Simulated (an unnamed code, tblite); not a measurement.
# The cluster In3N4−: which spin state is lowest, part 2 of 3

Aim: set other spin states of the cluster In3N4− against its singlet, on many levels of theory.

unnamed code, Gaussian basis; as each input shows. Earlier steps stand in the parts before.

## (14) Relaxing the quintet

File in.yaml:

```yaml
crystal:
  periodic: [false, false, false]
  atoms:
    - {symbol: In, position_ang: [-0.310665, -1.818808, 1.921143]}
    - {symbol: In, position_ang: [-1.570693, -0.053098, -2.150900]}
    - {symbol: In, position_ang: [1.887783, 1.865839, 0.225348]}
    - {symbol: N, position_ang: [-0.001456, 0.001412, 0.000976]}
    - {symbol: N, position_ang: [0.154266, 0.907141, -0.957206]}
    - {symbol: N, position_ang: [0.782275, 0.026959, 1.072469]}
    - {symbol: N, position_ang: [-0.941501, -0.929445, -0.111829]}
basis:
  gaussian: {orbitals: def2-SVPD}
total_charge: -1
magnetization: {spin_polarized: true, initial_magnetization: 4}
hamiltonian: {xc: {name: B3LYP}, dispersion: d4}
scf: {lower_state_search: "off"}
output: {orbitals: {seedname: orbitals}}
relax: {f_tol: 0.02, max_steps: 100}
```

The run is started by

```console
> dft run in.yaml --threads 4 --pin off --events-out ev --progress --plain --max-ram 8704MiB
```

Output:

```text
Functional definition: B3LYP
  name "B3LYP"
  cite "Stephens, Devlin, Chabalowski & Frisch, J. Phys. Chem. 98, 11623 (1994) doi:10.1021/j100096a001"
  cite "Becke, Phys. Rev. A 38, 3098 (1988) doi:10.1103/PhysRevA.38.3098"
  cite "Lee, Yang & Parr, Phys. Rev. B 37, 785 (1988) doi:10.1103/PhysRevB.37.785"
  cite "Vosko, Wilk & Nusair, Can. J. Phys. 58, 1200 (1980) doi:10.1139/p80-159"
  parameter a0 = 0.2
  parameter ax = 0.72
  parameter ac = 0.81
  exchange = (1 - a0 - ax)*slater_x + ax*b88_x + a0*exact_x
  correlation = (1 - ac)*vwn_rpa_c + ac*lyp_c
these checks for a lower state are left out or cut short: stability, starts, cluster_reference, orbital_swaps, neighbouring_geometries, increment
2270 factors; integrals over basis functions are off by at most 1.8e-4 eV
mean field evaluation 1: about -21473.8453 eV, gradient 3.4e1 eV
mean field evaluation 2: about -21461.9488 eV, gradient 6.3e1 eV
mean field evaluation 4: about -21478.0683 eV, gradient 9.9e0 eV
mean field evaluation 8: about -21478.5291 eV, gradient 7.5e-1 eV
mean field evaluation 16: about -21478.6406 eV, gradient 1.4e-1 eV
mean field evaluation 32: about -21478.6717 eV, gradient 1.0e-4 eV
mean field -21478.67173146 eV, -789.3266273647 hartree, gradient 2.1e-6 eV, S^2 6.020302; 0 other end points of the search recorded, 0 dependent functions left out
the calculation of the forces begins
reference -21478.67196140 eV, -789.3266358147 hartree; 48, 44 occupied and 128, 132 virtual orbitals, 2270 factors
relax step   1: F+E_penalty+E_count = -21479.35442542 eV  Δ(F+E_penalty+E_count) = +0.000e0 eV  max|allowed force component| = 1.547e0 eV/Å  Δτ_max = 0.0000 Å  (112 SCF iters, accepted)
these checks for a lower state are left out or cut short: stability, starts, cluster_reference, orbital_swaps, neighbouring_geometries, increment
2270 factors; integrals over basis functions are off by at most 1.8e-4 eV
mean field -21478.80204331 eV, -789.3314162368 hartree, gradient 5.4e-6 eV, S^2 6.016833; 0 other end points of the search recorded, 0 dependent functions left out
the calculation of the forces begins
reference -21478.80227395 eV, -789.3314247127 hartree; 48, 44 occupied and 128, 132 virtual orbitals, 2270 factors
relax step   2: F+E_penalty+E_count = -21479.48219709 eV  Δ(F+E_penalty+E_count) = -1.278e-1 eV  max|allowed force component| = 6.564e-1 eV/Å  Δτ_max = 0.0685 Å  (93 SCF iters, accepted)
these checks for a lower state are left out or cut short: stability, starts, cluster_reference, orbital_swaps, neighbouring_geometries, increment
2270 factors; integrals over basis functions are off by at most 1.8e-4 eV
mean field -21478.86364349 eV, -789.3336800014 hartree, gradient 4.2e-6 eV, S^2 6.018342; 0 other end points of the search recorded, 0 dependent functions left out
the calculation of the forces begins
reference -21478.86387743 eV, -789.3336885989 hartree; 48, 44 occupied and 128, 132 virtual orbitals, 2270 factors
relax step   3: F+E_penalty+E_count = -21479.55196566 eV  Δ(F+E_penalty+E_count) = -6.977e-2 eV  max|allowed force component| = 1.159e0 eV/Å  Δτ_max = 0.1670 Å  (45 SCF iters, accepted)
these checks for a lower state are left out or cut short: stability, starts, cluster_reference, orbital_swaps, neighbouring_geometries, increment
2270 factors; integrals over basis functions are off by at most 1.8e-4 eV
mean field evaluation 64: about -21478.8596 eV, gradient 1.1e-1 eV
mean field -21478.95830781 eV, -789.3371588510 hartree, gradient 2.6e-6 eV, S^2 6.019425; 0 other end points of the search recorded, 0 dependent functions left out
the calculation of the forces begins
reference -21478.95854173 eV, -789.3371674477 hartree; 48, 44 occupied and 128, 132 virtual orbitals, 2270 factors
relax step   4: F+E_penalty+E_count = -21479.64106801 eV  Δ(F+E_penalty+E_count) = -8.910e-2 eV  max|allowed force component| = 8.769e-1 eV/Å  Δτ_max = 0.0435 Å  (41 SCF iters, accepted)
these checks for a lower state are left out or cut short: stability, starts, cluster_reference, orbital_swaps, neighbouring_geometries, increment
2270 factors; integrals over basis functions are off by at most 1.8e-4 eV
mean field -21479.03176249 eV, -789.3398582607 hartree, gradient 2.1e-6 eV, S^2 6.024002; 0 other end points of the search recorded, 0 dependent functions left out
the calculation of the forces begins
reference -21479.03199870 eV, -789.3398669413 hartree; 48, 44 occupied and 128, 132 virtual orbitals, 2270 factors
relax step   5: F+E_penalty+E_count = -21479.71880732 eV  Δ(F+E_penalty+E_count) = -7.774e-2 eV  max|allowed force component| = 6.438e-1 eV/Å  Δτ_max = 0.1348 Å  (45 SCF iters, accepted)
these checks for a lower state are left out or cut short: stability, starts, cluster_reference, orbital_swaps, neighbouring_geometries, increment
2270 factors; integrals over basis functions are off by at most 1.8e-4 eV
mean field -21479.03567119 eV, -789.3400019030 hartree, gradient 2.0e-6 eV, S^2 6.025502; 0 other end points of the search recorded, 0 dependent functions left out
the calculation of the forces begins
reference -21479.03590833 eV, -789.3400106176 hartree; 48, 44 occupied and 128, 132 virtual orbitals, 2270 factors
relax step   6: F+E_penalty+E_count = -21479.73202303 eV  Δ(F+E_penalty+E_count) = -1.322e-2 eV  max|allowed force component| = 5.415e-1 eV/Å  Δτ_max = 0.0264 Å  (43 SCF iters, accepted)
these checks for a lower state are left out or cut short: stability, starts, cluster_reference, orbital_swaps, neighbouring_geometries, increment
2270 factors; integrals over basis functions are off by at most 1.8e-4 eV
mean field evaluation 96: about -21478.9750 eV, gradient 5.8e-2 eV
mean field -21478.97508008 eV, -789.3377752208 hartree, gradient 8.8e-6 eV, S^2 6.029750; 0 other end points of the search recorded, 0 dependent functions left out
the calculation of the forces begins
reference -21478.97532023 eV, -789.3377840461 hartree; 48, 44 occupied and 128, 132 virtual orbitals, 2270 factors
relax step   7: F+E_penalty+E_count = -21479.71532679 eV  Δ(F+E_penalty+E_count) = +1.670e-2 eV  max|allowed force component| = 4.428e-1 eV/Å  Δτ_max = 0.1090 Å  (41 SCF iters, rejected (line search))
these checks for a lower state are left out or cut short: stability, starts, cluster_reference, orbital_swaps, neighbouring_geometries, increment
2270 factors; integrals over basis functions are off by at most 1.8e-4 eV
mean field -21479.03915960 eV, -789.3401300997 hartree, gradient 2.8e-6 eV, S^2 6.026195; 0 other end points of the search recorded, 0 dependent functions left out
the calculation of the forces begins
reference -21479.03939715 eV, -789.3401388295 hartree; 48, 44 occupied and 128, 132 virtual orbitals, 2270 factors
relax step   8: F+E_penalty+E_count = -21479.74911523 eV  Δ(F+E_penalty+E_count) = -1.709e-2 eV  max|allowed force component| = 1.950e-1 eV/Å  Δτ_max = 0.0237 Å  (43 SCF iters, accepted)
these checks for a lower state are left out or cut short: stability, starts, cluster_reference, orbital_swaps, neighbouring_geometries, increment
2270 factors; integrals over basis functions are off by at most 1.8e-4 eV
mean field -21479.01905729 eV, -789.3393913534 hartree, gradient 3.1e-6 eV, S^2 6.026548; 0 other end points of the search recorded, 0 dependent functions left out
the calculation of the forces begins
reference -21479.01929626 eV, -789.3394001353 hartree; 48, 44 occupied and 128, 132 virtual orbitals, 2270 factors
relax step   9: F+E_penalty+E_count = -21479.74576083 eV  Δ(F+E_penalty+E_count) = +3.354e-3 eV  max|allowed force component| = 2.461e-1 eV/Å  Δτ_max = 0.0632 Å  (40 SCF iters, rejected (line search))
these checks for a lower state are left out or cut short: stability, starts, cluster_reference, orbital_swaps, neighbouring_geometries, increment
2270 factors; integrals over basis functions are off by at most 1.8e-4 eV
mean field -21479.03382343 eV, -789.3399339990 hartree, gradient 2.1e-6 eV, S^2 6.026455; 0 other end points of the search recorded, 0 dependent functions left out
the calculation of the forces begins
reference -21479.03406147 eV, -789.3399427467 hartree; 48, 44 occupied and 128, 132 virtual orbitals, 2270 factors
relax step  10: F+E_penalty+E_count = -21479.75127264 eV  Δ(F+E_penalty+E_count) = -2.157e-3 eV  max|allowed force component| = 3.184e-2 eV/Å  Δτ_max = 0.0181 Å  (45 SCF iters, accepted)
these checks for a lower state are left out or cut short: stability, starts, cluster_reference, orbital_swaps, neighbouring_geometries, increment
2270 factors; integrals over basis functions are off by at most 1.8e-4 eV
mean field evaluation 128: about -21478.9333 eV, gradient 6.1e-1 eV
mean field -21479.03438161 eV, -789.3399545118 hartree, gradient 5.9e-6 eV, S^2 6.026669; 0 other end points of the search recorded, 0 dependent functions left out
the calculation of the forces begins
reference -21479.03461970 eV, -789.3399632612 hartree; 48, 44 occupied and 128, 132 virtual orbitals, 2270 factors
relax step  11: F+E_penalty+E_count = -21479.75102016 eV  Δ(F+E_penalty+E_count) = +2.525e-4 eV  max|allowed force component| = 9.071e-2 eV/Å  Δτ_max = 0.0084 Å  (40 SCF iters, rejected (line search))
these checks for a lower state are left out or cut short: stability, starts, cluster_reference, orbital_swaps, neighbouring_geometries, increment
2270 factors; integrals over basis functions are off by at most 1.8e-4 eV
mean field -21479.03381083 eV, -789.3399335361 hartree, gradient 3.0e-6 eV, S^2 6.026543; 0 other end points of the search recorded, 0 dependent functions left out
the calculation of the forces begins
reference -21479.03404892 eV, -789.3399422855 hartree; 48, 44 occupied and 128, 132 virtual orbitals, 2270 factors
relax step  12: F+E_penalty+E_count = -21479.75133892 eV  Δ(F+E_penalty+E_count) = -6.628e-5 eV  max|allowed force component| = 2.520e-2 eV/Å  Δτ_max = 0.0035 Å  (33 SCF iters, accepted)
these checks for a lower state are left out or cut short: stability, starts, cluster_reference, orbital_swaps, neighbouring_geometries, increment
2270 factors; integrals over basis functions are off by at most 1.8e-4 eV
mean field -21479.03388232 eV, -789.3399361631 hartree, gradient 7.7e-6 eV, S^2 6.026589; 0 other end points of the search recorded, 0 dependent functions left out
the calculation of the forces begins
reference -21479.03412041 eV, -789.3399449128 hartree; 48, 44 occupied and 128, 132 virtual orbitals, 2270 factors
relax step  13: F+E_penalty+E_count = -21479.75135172 eV  Δ(F+E_penalty+E_count) = -1.279e-5 eV  max|allowed force component| = 2.050e-2 eV/Å  Δτ_max = 0.0024 Å  (31 SCF iters, accepted)
these checks for a lower state are left out or cut short: stability, starts, cluster_reference, orbital_swaps, neighbouring_geometries, increment
2270 factors; integrals over basis functions are off by at most 1.8e-4 eV
mean field -21479.03332435 eV, -789.3399156583 hartree, gradient 3.4e-6 eV, S^2 6.026638; 0 other end points of the search recorded, 0 dependent functions left out
the calculation of the forces begins
reference -21479.03356249 eV, -789.3399244095 hartree; 48, 44 occupied and 128, 132 virtual orbitals, 2270 factors
relax step  14: F+E_penalty+E_count = -21479.75136484 eV  Δ(F+E_penalty+E_count) = -1.313e-5 eV  max|allowed force component| = 1.318e-2 eV/Å  Δτ_max = 0.0017 Å  (29 SCF iters, accepted)
Total energy: -21479.75160297 eV, -789.3663119107 hartree
Atom 0 at    -0.260353    -1.771571     2.252831 Å, force    -0.001920    -0.000666    -0.001202 eV/Å
Atom 1 at    -1.495920     0.040341    -2.463464 Å, force     0.002961    -0.000194     0.006595 eV/Å
Atom 2 at     1.868645     1.853122     0.229309 Å, force    -0.000856    -0.000186    -0.000771 eV/Å
Atom 3 at    -0.003822    -0.007317    -0.002248 Å, force    -0.013181     0.007695    -0.010739 eV/Å
Atom 4 at    -0.071336     1.020143    -0.824022 Å, force     0.003077    -0.004924     0.002413 eV/Å
Atom 5 at     0.916491    -0.190491     0.922400 Å, force     0.006515    -0.000733     0.003184 eV/Å
Atom 6 at    -0.953696    -0.944226    -0.114804 Å, force     0.003405    -0.000993     0.000520 eV/Å
Dipole moment:    -0.076490    -0.082180     0.001448 e Å
Checks for a lower state left out: stability, starts, cluster_reference, orbital_swaps, neighbouring_geometries, increment
```

It took 2 min on 4 threads of Arm Neoverse V2, shared host; peak memory 1 GiB.

Along the way: (the energy doesn't fall at every step)

| step | energy from step 1 (eV) | largest force component (eV/Å) |
| --- | --- | --- |
| 1 | 0.0000 | 1.5467 |
| 2 | -0.1278 | 0.6564 |
| 3 | -0.1975 | 1.1595 |
| 4 | -0.2866 | 0.8769 |
| 5 | -0.3644 | 0.6438 |
| 6 | -0.3776 | 0.5415 |
| 7 | -0.3609 | 0.4428 |
| 8 | -0.3947 | 0.1950 |
| 9 | -0.3913 | 0.2461 |
| 10 | -0.3968 | 0.0318 |
| 11 | -0.3966 | 0.0907 |
| 12 | -0.3969 | 0.0252 |
| 13 | -0.3969 | 0.0205 |
| 14 | -0.3969 | 0.0132 |

Close pairs (by a distance rule), those that changed most:

| bond | before (Å) | after (Å) | change (Å) |
| --- | --- | --- | --- |
| In2–N7 | 2.307 | 2.604 | +0.297 |
| In1–N7 | 2.307 | 2.602 | +0.295 |
| In2–N5 | 2.307 | 2.383 | +0.076 |
| In1–N6 | 2.307 | 2.378 | +0.071 |
| In3–N5 | 2.307 | 2.359 | +0.052 |
| In3–N6 | 2.307 | 2.359 | +0.052 |
| N4–N7 | 1.328 | 1.339 | +0.011 |
| N4–N6 | 1.328 | 1.317 | -0.010 |

Contacts that opened: In1–N7 2.31 to 2.60 Å, In2–N7 2.31 to 2.60 Å.

## (15) Quintet, first pass, PBE-D4/def2-SVP

File in.yaml:

```yaml
crystal:
  periodic: [false, false, false]
  atoms:
    - {symbol: In, position_ang: [-0.260353, -1.771571, 2.252831]}
    - {symbol: In, position_ang: [-1.495920, 0.040341, -2.463464]}
    - {symbol: In, position_ang: [1.868645, 1.853122, 0.229309]}
    - {symbol: N, position_ang: [-0.003822, -0.007317, -0.002248]}
    - {symbol: N, position_ang: [-0.071336, 1.020143, -0.824022]}
    - {symbol: N, position_ang: [0.916491, -0.190491, 0.922400]}
    - {symbol: N, position_ang: [-0.953696, -0.944226, -0.114804]}
basis:
  gaussian: {orbitals: def2-SVP, initial_orbitals: start.molden}
total_charge: -1
magnetization: {spin_polarized: true, initial_magnetization: 4}
hamiltonian: {xc: pbe, dispersion: d4}
output: {orbitals: {seedname: orbitals}}
```

Launched as before.

Output, cut to the lines that bear on the results:

```text
Functional definition: PBE
  name "PBE"
  cite "Perdew, Burke & Ernzerhof, Phys. Rev. Lett. 77, 3865 (1996) doi:10.1103/PhysRevLett.77.3865"
  parent pbe
[...]
1636 factors; their error is unknown
[...]
mean field -21467.84464038 eV, -788.9287391064 hartree, gradient 9.7e-6 eV, S^2 6.010361; 11 other end points of the search recorded, 0 dependent functions left out
reference -21467.84468059 eV, -788.9287405840 hartree; 48, 44 occupied and 86, 90 virtual orbitals, 1636 factors
Total energy: -21468.27600703 eV, -788.9445915382 hartree
```

Wall time 24 s (4 threads of Arm Neoverse V2, shared host).

HOMO 1.28 eV, LUMO -0.99 eV (over both spins; with the spin held, an empty level of the minority spin lies below the top filled one); ⟨S²⟩ 6.010 (pure: 6.00). Doubts: highest occupied level lies above zero.

## (16) Quintet, GFN1-xTB

Tight binding, by tblite at 300 K electronic temperature and without a spin-polarisation term:

```python
tblite.interface.Calculator('GFN1-xTB', numbers, positions, charge=-1, uhf=4).singlepoint()
```

Energy -472.0573 eV.

## (17) Quintet, GFN2-xTB

Tight binding, by tblite at 300 K electronic temperature and without a spin-polarisation term:

```python
tblite.interface.Calculator('GFN2-xTB', numbers, positions, charge=-1, uhf=4).singlepoint()
```

Energy -417.4394 eV.

## (18) Quintet, PBE0-D4/def2-TZVPD

Edit in.yaml of step 15 so:

```diff
@@ -11,6 +11,7 @@
 basis:
-  gaussian: {orbitals: def2-SVP, initial_orbitals: start.molden}
+  gaussian: {orbitals: def2-TZVPD, initial_orbitals: start.molden}
 total_charge: -1
 magnetization: {spin_polarized: true, initial_magnetization: 4}
-hamiltonian: {xc: pbe, dispersion: d4}
+hamiltonian: {xc: pbe0, dispersion: d4}
+scf: {omitted_lower_state_checks: [starts]}
 output: {orbitals: {seedname: orbitals}}
```

The command is unchanged.

Output, cut to the lines that bear on the results:

```text
Functional definition: PBE0
  name "PBE0"
  cite "Adamo & Barone, J. Chem. Phys. 110, 6158 (1999) doi:10.1063/1.478522"
  cite "Perdew, Burke & Ernzerhof, Phys. Rev. Lett. 77, 3865 (1996) doi:10.1103/PhysRevLett.77.3865"
  parent pbe
[...]
2255 factors; their error is unknown
[...]
mean field -21473.83602195 eV, -789.1489183178 hartree, gradient 9.4e-6 eV, S^2 6.031860; 0 other end points of the search recorded, 0 dependent functions left out
reference -21473.83605701 eV, -789.1489196061 hartree; 48, 44 occupied and 268, 272 virtual orbitals, 2255 factors
Total energy: -21474.21047377 eV, -789.1626791684 hartree
Checks for a lower state left out: starts
```

It took 37 s on 4 threads of Arm Neoverse V2, shared host; peak memory 2.2 GiB.

HOMO 0.52 eV, LUMO -0.43 eV (over both spins; with the spin held, an empty level of the minority spin lies below the top filled one); ⟨S²⟩ 6.032 (pure: 6.00). Doubts: highest occupied level lies above zero.

## (19) Quintet, PBE-D4/def2-TZVPD

Edit in.yaml of step 18 so:

```diff
@@ -14,3 +14,3 @@
 magnetization: {spin_polarized: true, initial_magnetization: 4}
-hamiltonian: {xc: pbe0, dispersion: d4}
+hamiltonian: {xc: pbe, dispersion: d4}
 scf: {omitted_lower_state_checks: [starts]}
```

Same command.

Output, cut to the lines that bear on the results:

```text
Functional definition: PBE
  name "PBE"
  cite "Perdew, Burke & Ernzerhof, Phys. Rev. Lett. 77, 3865 (1996) doi:10.1103/PhysRevLett.77.3865"
  parent pbe
[...]
2009 factors; their error is unknown
[...]
mean field -21475.24456205 eV, -789.2006812116 hartree, gradient 9.5e-7 eV, S^2 6.010833; 0 other end points of the search recorded, 0 dependent functions left out
reference -21475.24460780 eV, -789.2006828931 hartree; 48, 44 occupied and 268, 272 virtual orbitals, 2009 factors
Total energy: -21475.67593424 eV, -789.2165338473 hartree
Checks for a lower state left out: starts
```

Run time: 16 s. Hardware: 4 threads of Arm Neoverse V2, shared host; peak memory 0.8 GiB.

Report: HOMO 1.02 eV, LUMO -1.18 eV (over both spins; with the spin held, an empty level of the minority spin lies below the top filled one); ⟨S²⟩ 6.011 (pure: 6.00). Doubts: highest occupied level lies above zero.

## (20) Quintet, r2SCAN-D4/def2-TZVPD

Edit in.yaml of step 19 so:

```diff
@@ -14,3 +14,3 @@
 magnetization: {spin_polarized: true, initial_magnetization: 4}
-hamiltonian: {xc: pbe, dispersion: d4}
+hamiltonian: {xc: r2scan, dispersion: d4}
 scf: {omitted_lower_state_checks: [starts]}
```

Launched as before.

Output, cut to the lines that bear on the results:

```text
Functional definition: r2SCAN
  name "r2SCAN"
  cite "Furness, Kaplan, Ning, Perdew & Sun, J. Phys. Chem. Lett. 11, 8208 (2020) doi:10.1021/acs.jpclett.0c02405"
  cite "Furness, Kaplan, Ning, Perdew & Sun, J. Phys. Chem. Lett. 11, 9248 (2020) doi:10.1021/acs.jpclett.0c03077"
  parent r2scan
[...]
2009 factors; their error is unknown
[...]
mean field -21483.78112422 eV, -789.5143940851 hartree, gradient 4.2e-6 eV, S^2 6.028874; 0 other end points of the search recorded, 0 dependent functions left out
reference -21483.78116549 eV, -789.5143956017 hartree; 48, 44 occupied and 268, 272 virtual orbitals, 2009 factors
Total energy: -21483.87450277 eV, -789.5178256838 hartree
Checks for a lower state left out: starts
```

Run time: 31 s. Hardware: 4 threads of Arm Neoverse V2, shared host; peak memory 0.91 GiB.

HOMO 0.83 eV, LUMO -0.99 eV (over both spins; with the spin held, an empty level of the minority spin lies below the top filled one); ⟨S²⟩ 6.029 (pure: 6.00). Doubts: highest occupied level lies above zero.

## (21) Quintet, PBE-QIDH/def2-TZVPD

Edit in.yaml of step 20 so:

```diff
@@ -14,4 +14,3 @@
 magnetization: {spin_polarized: true, initial_magnetization: 4}
-hamiltonian: {xc: r2scan, dispersion: d4}
+hamiltonian: {xc: {name: PBE-QIDH}}
 scf: {omitted_lower_state_checks: [starts]}
-output: {orbitals: {seedname: orbitals}}
```

The command is unchanged.

Output, cut to the lines that bear on the results:

```text
Functional definition: PBE-QIDH
  name "PBE-QIDH"
  cite "Brémond, Sancho-García, Pérez-Jiménez & Adamo, J. Chem. Phys. 141, 031101 (2014) doi:10.1063/1.4890314"
  cite "Perdew, Burke & Ernzerhof, Phys. Rev. Lett. 77, 3865 (1996) doi:10.1103/PhysRevLett.77.3865"
[...]
2507 factors; integrals over basis functions are off by at most 3.2e-4 eV
[...]
mean field -21439.04792196 eV, -787.8704792235 hartree, gradient 9.0e-6 eV, S^2 6.133162; 0 other end points of the search recorded, 0 dependent functions left out
16 core orbitals not correlated: weight in the atoms' cores, before any rotation towards them, 1.000 or more for the frozen orbitals, at most 0.000 for the correlated occupied ones
reference -21439.04793634 eV, -787.8704797520 hartree; 32, 28 occupied and 268, 272 virtual orbitals, 2507 factors
second order -48.10385759 eV of doubles, -0.00000000 eV of singles
Total energy: -21455.08255554 eV, -788.4597411388 hartree
Checks for a lower state left out: starts
```

Run time: 60 s. Hardware: 4 threads of Arm Neoverse V2, shared host; peak memory 1.9 GiB.

Report: ⟨S²⟩ 6.133 (pure: 6.00).

(Part 2 of 3 ends here.)
